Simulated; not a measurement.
# CH5BNPZn: single points with varied inputs, part 2 of 2

Gaussian basis; the settings change from run to run.

## 7. B2GP-PLYP/x2c-TZVPPall

in.yaml

```yaml
crystal:
  periodic: [false, false, false]
  atoms:
    - {symbol: P, position_ang: [-1.625911, -1.102645, -1.412680]}
    - {symbol: B, position_ang: [-0.453742, -0.441310, -0.088332]}
    - {symbol: C, position_ang: [0.146918, -0.438184, 1.327826]}
    - {symbol: N, position_ang: [0.675732, 0.290161, 0.130336]}
    - {symbol: Zn, position_ang: [2.086711, 1.359641, -0.282217]}
    - {symbol: H, position_ang: [-2.830338, -0.922801, -0.689130]}
    - {symbol: H, position_ang: [-1.748819, 0.082185, -2.183116]}
    - {symbol: H, position_ang: [-0.271479, 0.180330, 2.121069]}
    - {symbol: H, position_ang: [0.754660, -1.262855, 1.698363]}
    - {symbol: H, position_ang: [3.266268, 2.255487, -0.622129]}
basis:
  gaussian: {orbitals: x2c-TZVPPall}
hamiltonian: {xc: {name: B2GP-PLYP}}
output: {forces: true}
```

Started as:

```
$ dft run in.yaml --threads 4 --pin off --events-out ev --progress --plain --max-ram 10444MiB
```

The log of the run, cut to the lines that bear on the results:

```text
Functional definition: B2GP-PLYP
  name "B2GP-PLYP"
  cite "Karton, Tarnopolsky, Lamère, Schatz & Martin, J. Phys. Chem. A 112, 12868 (2008) doi:10.1021/jp801805p"
  cite "Becke, Phys. Rev. A 38, 3098 (1988) doi:10.1103/PhysRevA.38.3098"
  cite "Lee, Yang & Parr, Phys. Rev. B 37, 785 (1988) doi:10.1103/PhysRevB.37.785"
[...]
1659 factors; integrals over basis functions are off by at most 1.4e-3 eV
[...]
mean field -61435.09085105 eV, -2257.6979465759 hartree, gradient 4.1e-6 eV, S^2 0.000000; 0 other end points of the search recorded, 0 dependent functions left out
13 core orbitals not correlated, not the lowest: weight in the atoms' cores, before any rotation towards them, 1.000 or more for the frozen orbitals, at most 0.000 for the correlated occupied ones
reference -61435.09099837 eV, -2257.6979519898 hartree; 21, 21 occupied and 235, 235 virtual orbitals, 1659 factors
[...]
Relativity: scalar
Atom 0 at    -1.625911    -1.102645    -1.412680 Å, force    -0.235895     0.162239    -0.056280 eV/Å
Atom 1 at    -0.453742    -0.441310    -0.088332 Å, force    -0.015278     0.003249    -0.015369 eV/Å
Atom 2 at     0.146918    -0.438184     1.327826 Å, force    -0.087806    -0.200000     0.467406 eV/Å
Atom 3 at     0.675732     0.290161     0.130336 Å, force     0.344333     0.314659    -0.270812 eV/Å
Atom 4 at     2.086711     1.359641    -0.282217 Å, force     0.156048     0.118330    -0.034410 eV/Å
Atom 5 at    -2.830338    -0.922801    -0.689130 Å, force     0.160185    -0.029650    -0.095575 eV/Å
Atom 6 at    -1.748819     0.082185    -2.183116 Å, force     0.022507    -0.161581     0.098976 eV/Å
Atom 7 at    -0.271479     0.180330     2.121069 Å, force     0.089498    -0.093796    -0.133153 eV/Å
Atom 8 at     0.754660    -1.262855     1.698363 Å, force    -0.084567     0.150958    -0.059190 eV/Å
Atom 9 at     3.266268     2.255487    -0.622129 Å, force    -0.349025    -0.264409     0.098406 eV/Å
Dipole moment:     0.196007     0.262166     0.071997 e Å
```

Run time: 19 s. Hardware: 4 threads of Arm Neoverse V2, shared host; peak memory 0.94 GiB.

Largest force 0.539 eV/Å, dipole 1.61 D.

## 8. PBE0/6-31G*

in.yaml: that of step 7 with these lines changed.

```diff
@@ -14,4 +14,4 @@
 basis:
-  gaussian: {orbitals: x2c-TZVPPall}
-hamiltonian: {xc: {name: B2GP-PLYP}}
+  gaussian: {orbitals: "6-31G*"}
+hamiltonian: {xc: {name: PBE0}}
 output: {forces: true}
```

Same command.

The log of the run, cut to the lines that bear on the results:

```text
Functional definition: PBE0
  name "PBE0"
  cite "Adamo & Barone, J. Chem. Phys. 110, 6158 (1999) doi:10.1063/1.478522"
  cite "Perdew, Burke & Ernzerhof, Phys. Rev. Lett. 77, 3865 (1996) doi:10.1103/PhysRevLett.77.3865"
  parent pbe
[...]
1071 factors; integrals over basis functions are off by at most 7.5e-4 eV
[...]
mean field -60969.07180616 eV, -2240.5720625551 hartree, gradient 4.5e-5 eV, S^2 0.000000; 0 other end points of the search recorded, 0 dependent functions left out
[...]
reference -60969.07184079 eV, -2240.5720638279 hartree; 34, 34 occupied and 76, 76 virtual orbitals, 1071 factors
Total energy: -60969.07184079 eV, -2240.5720638279 hartree
Atom 0 at    -1.625911    -1.102645    -1.412680 Å, force    -0.034538    -0.060480    -0.077222 eV/Å
Atom 1 at    -0.453742    -0.441310    -0.088332 Å, force    -0.109363    -0.106927    -0.019575 eV/Å
Atom 2 at     0.146918    -0.438184     1.327826 Å, force    -0.023331    -0.000708    -0.017749 eV/Å
Atom 3 at     0.675732     0.290161     0.130336 Å, force     0.640663     0.472286    -0.100869 eV/Å
Atom 4 at     2.086711     1.359641    -0.282217 Å, force    -0.388978    -0.299354     0.107990 eV/Å
Atom 5 at    -2.830338    -0.922801    -0.689130 Å, force    -0.072776    -0.010052     0.006677 eV/Å
Atom 6 at    -1.748819     0.082185    -2.183116 Å, force    -0.025518     0.041119    -0.059940 eV/Å
Atom 7 at    -0.271479     0.180330     2.121069 Å, force    -0.022417     0.066028     0.095825 eV/Å
Atom 8 at     0.754660    -1.262855     1.698363 Å, force     0.074014    -0.075260     0.052769 eV/Å
Atom 9 at     3.266268     2.255487    -0.622129 Å, force    -0.037755    -0.026652     0.012094 eV/Å
Dipole moment:     0.187799     0.313969     0.119648 e Å
```

It took 1.8 s on 4 threads of Arm Neoverse V2, shared host.

Largest force 0.802 eV/Å, dipole 1.85 D.

## 9. LC-wPBE/6-31G

This run has charge +1, multiplicity 2, restricted open-shell orbitals, atoms shaken by 0.15 Å, finite nuclei, the search for lower states set to light.

in.yaml

```yaml
crystal:
  periodic: [false, false, false]
  atoms:
    - {symbol: P, position_ang: [-1.624872, -0.871115, -1.387163]}
    - {symbol: B, position_ang: [-0.588692, -0.442086, 0.072218]}
    - {symbol: C, position_ang: [0.128338, -0.501476, 1.368674]}
    - {symbol: N, position_ang: [0.863880, 0.179578, 0.121866]}
    - {symbol: Zn, position_ang: [2.115443, 1.483520, -0.204528]}
    - {symbol: H, position_ang: [-2.960176, -1.033346, -0.719401]}
    - {symbol: H, position_ang: [-1.732603, 0.117939, -1.948172]}
    - {symbol: H, position_ang: [-0.344074, 0.098913, 2.003009]}
    - {symbol: H, position_ang: [0.907822, -1.284515, 2.002044]}
    - {symbol: H, position_ang: [3.217191, 2.513687, -0.716695]}
basis:
  gaussian: {orbitals: 6-31G, nuclear_model: gaussian}
total_charge: 1
magnetization: {spin_polarized: false, initial_magnetization: 1}
hamiltonian: {xc: {name: LC-wPBE}}
scf: {lower_state_search: light}
output: {forces: true}
```

Same command.

The log of the run, cut to the lines that bear on the results:

```text
Functional definition: LC-wPBE
  name "LC-wPBE"
  cite "Vydrov & Scuseria, J. Chem. Phys. 125, 234109 (2006) doi:10.1063/1.2409292"
  cite "Heyd & Scuseria, J. Chem. Phys. 120, 7274 (2004) doi:10.1063/1.1668634"
  cite "Ernzerhof & Perdew, J. Chem. Phys. 109, 3313 (1998) doi:10.1063/1.476928"
  cite "Perdew, Burke & Ernzerhof, Phys. Rev. Lett. 77, 3865 (1996) doi:10.1103/PhysRevLett.77.3865"
  parent pbe
[...]
974 factors; integrals over basis functions are off by at most 3.5e-4 eV
347 factors; integrals over basis functions are off by at most 1.5e-3 eV
[...]
mean field -60957.94870423 eV, -2240.1632960989 hartree, gradient 8.3e-5 eV, S^2 0.750000; 1 other end points of the search recorded, 0 dependent functions left out
[...]
reference -60957.94870424 eV, -2240.1632960992 hartree; 34, 33 occupied and 45, 46 virtual orbitals, 974 factors
Total energy: -60957.94870424 eV, -2240.1632960992 hartree
Atom 0 at    -1.624872    -0.871115    -1.387163 Å, force    -0.676627   -10.616763     7.547833 eV/Å
Atom 1 at    -0.588692    -0.442086     0.072218 Å, force     1.835961    -0.900051    -1.951294 eV/Å
Atom 2 at     0.128338    -0.501476     1.368674 Å, force     5.512108    -4.262701    -1.448684 eV/Å
Atom 3 at     0.863880     0.179578     0.121866 Å, force    -2.971921    -0.404052     2.297093 eV/Å
Atom 4 at     2.115443     1.483520    -0.204528 Å, force     1.473192     0.797731    -0.739378 eV/Å
Atom 5 at    -2.960176    -1.033346    -0.719401 Å, force     1.253445    -0.006780    -0.922682 eV/Å
Atom 6 at    -1.732603     0.117939    -1.948172 Å, force    -1.140906    10.753262    -6.405778 eV/Å
Atom 7 at    -0.344074     0.098913     2.003009 Å, force    -1.570330     3.318161     3.424503 eV/Å
Atom 8 at     0.907822    -1.284515     2.002044 Å, force    -2.757598     2.101835    -2.302988 eV/Å
Atom 9 at     3.217191     2.513687    -0.716695 Å, force    -0.957325    -0.780641     0.501375 eV/Å
Dipole moment:    -0.479279    -0.076454     0.516695 e Å
```

Wall time 2.8 s (4 threads of Arm Neoverse V2, shared host).

Largest force 13.044 eV/Å.

## 10. HSE06/6-31G*

Options: a point charge of 2.00 e beside it, D4 dispersion, the search for lower states set to light.

in.yaml

```yaml
crystal:
  periodic: [false, false, false]
  atoms:
    - {symbol: P, position_ang: [-1.625911, -1.102645, -1.412680]}
    - {symbol: B, position_ang: [-0.453742, -0.441310, -0.088332]}
    - {symbol: C, position_ang: [0.146918, -0.438184, 1.327826]}
    - {symbol: N, position_ang: [0.675732, 0.290161, 0.130336]}
    - {symbol: Zn, position_ang: [2.086711, 1.359641, -0.282217]}
    - {symbol: H, position_ang: [-2.830338, -0.922801, -0.689130]}
    - {symbol: H, position_ang: [-1.748819, 0.082185, -2.183116]}
    - {symbol: H, position_ang: [-0.271479, 0.180330, 2.121069]}
    - {symbol: H, position_ang: [0.754660, -1.262855, 1.698363]}
    - {symbol: H, position_ang: [3.266268, 2.255487, -0.622129]}
basis:
  gaussian: {orbitals: "6-31G*", point_charges: [{charge: 2.00, position_ang: [8.073, -0.986, -0.819]}]}
hamiltonian: {xc: {name: HSE06}, dispersion: d4}
scf: {lower_state_search: light}
output: {forces: true}
```

The command is unchanged.

The log of the run, cut to the lines that bear on the results:

```text
Functional definition: HSE06
  name "HSE06"
  cite "Heyd, Scuseria & Ernzerhof, J. Chem. Phys. 118, 8207 (2003) doi:10.1063/1.1564060"
  cite "Krukau, Vydrov, Izmaylov & Scuseria, J. Chem. Phys. 125, 224106 (2006) doi:10.1063/1.2404663"
  cite "Heyd & Scuseria, J. Chem. Phys. 120, 7274 (2004) doi:10.1063/1.1668634"
  cite "Ernzerhof & Perdew, J. Chem. Phys. 109, 3313 (1998) doi:10.1063/1.476928"
  cite "Perdew, Burke & Ernzerhof, Phys. Rev. Lett. 77, 3865 (1996) doi:10.1103/PhysRevLett.77.3865"
  parent pbe
[...]
  # The whole range is PBE's own exchange, as in plane waves. The composition of these papers is wPBEh.
[...]
1071 factors; integrals over basis functions are off by at most 7.5e-4 eV
109 factors; integrals over basis functions are off by at most 3.4e-6 eV
[...]
Atom 0 at    -1.625911    -1.102645    -1.412680 Å, force    -0.044489    -0.001910    -0.009363 eV/Å
Atom 1 at    -0.453742    -0.441310    -0.088332 Å, force    -0.535523    -0.282076    -0.150000 eV/Å
Atom 2 at     0.146918    -0.438184     1.327826 Å, force    -0.028368     0.020786     0.069212 eV/Å
Atom 3 at     0.675732     0.290161     0.130336 Å, force     1.368193     0.783795    -0.139472 eV/Å
Atom 4 at     2.086711     1.359641    -0.282217 Å, force    -0.982840    -0.340595     0.184210 eV/Å
Atom 5 at    -2.830338    -0.922801    -0.689130 Å, force    -0.015329    -0.061364    -0.000046 eV/Å
Atom 6 at    -1.748819     0.082185    -2.183116 Å, force     0.019800     0.026549    -0.044025 eV/Å
Atom 7 at    -0.271479     0.180330     2.121069 Å, force    -0.021466     0.047498     0.052788 eV/Å
Atom 8 at     0.754660    -1.262855     1.698363 Å, force     0.044240    -0.105070     0.046498 eV/Å
Atom 9 at     3.266268     2.255487    -0.622129 Å, force     0.215875    -0.112430    -0.001027 eV/Å
Dipole moment:    -0.202298     0.263350     0.126424 e Å
```

Run time: 2 s. Hardware: 4 threads of Arm Neoverse V2, shared host; peak memory 0.25 GiB.

Largest force 1.583 eV/Å, dipole 1.71 D.

## 11. All runs side by side

| level | charge | multiplicity | geometry | functions | energy (eV) | time |
| --- | --- | --- | --- | --- | --- | --- |
| BLYP/pcseg-2 | 0 | 1 | relaxed, point charge | 250 | -60997.466 | 8.5 s |
| wB97/aug-pcseg-2 | 0 | 1 | relaxed, point charge | 384 | -60998.862 | 2.2 min |
| wPBEh/6-31G | 0 | 1 | relaxed | 79 | -60967.838 | 2.8 s |
| B97M-V/cc-pVDZ | 0 | 1 | relaxed, point charge | 128 | -60982.363 | 7.5 s |
| CCSD/STO-3G | 0 | 3 | relaxed | 47 | -60219.410 | 28 s |
| B2GP-PLYP/x2c-TZVPPall | 0 | 1 | relaxed | 269 | -61451.522 | 19 s |
| PBE0/6-31G* | 0 | 1 | relaxed | 110 | -60969.072 | 1.8 s |
| LC-wPBE/6-31G | 1 | 2 | shaken | 79 | -60957.949 | 2.8 s |
| HSE06/6-31G* | 0 | 1 | relaxed, point charge | 110 | -60968.841 | 2 s |

## 12. Outcome

The summary covers parts 1 to 2.

| quantity | value |
| --- | --- |
| runs | 9 |
| quickest | PBE0/6-31G*, 1.8 s |
| slowest | wB97/aug-pcseg-2, 2.2 min |
| spread of total energies, same state and geometry | 483.7 eV |
| dipole, same state and geometry | 1.61 to 1.85 D |

**Reading.** wB97/aug-pcseg-2 took 72 times as long as PBE0/6-31G*. The jobs differ in tasks and options as well as level. Total energies at one charge and spin differ by 484 eV between levels, so only differences within one level mean anything. Some of these runs are scalar-relativistic and others not, which shifts the totals of all-electron atoms past neon by several eV an atom and more; core potentials, where a basis has them, take the core out of the total altogether. At the PBE0-D4/def2-TZVP geometry and in the same state, the sound runs without point charges leave forces up to 0.80 eV/Å (PBE0/6-31G*).
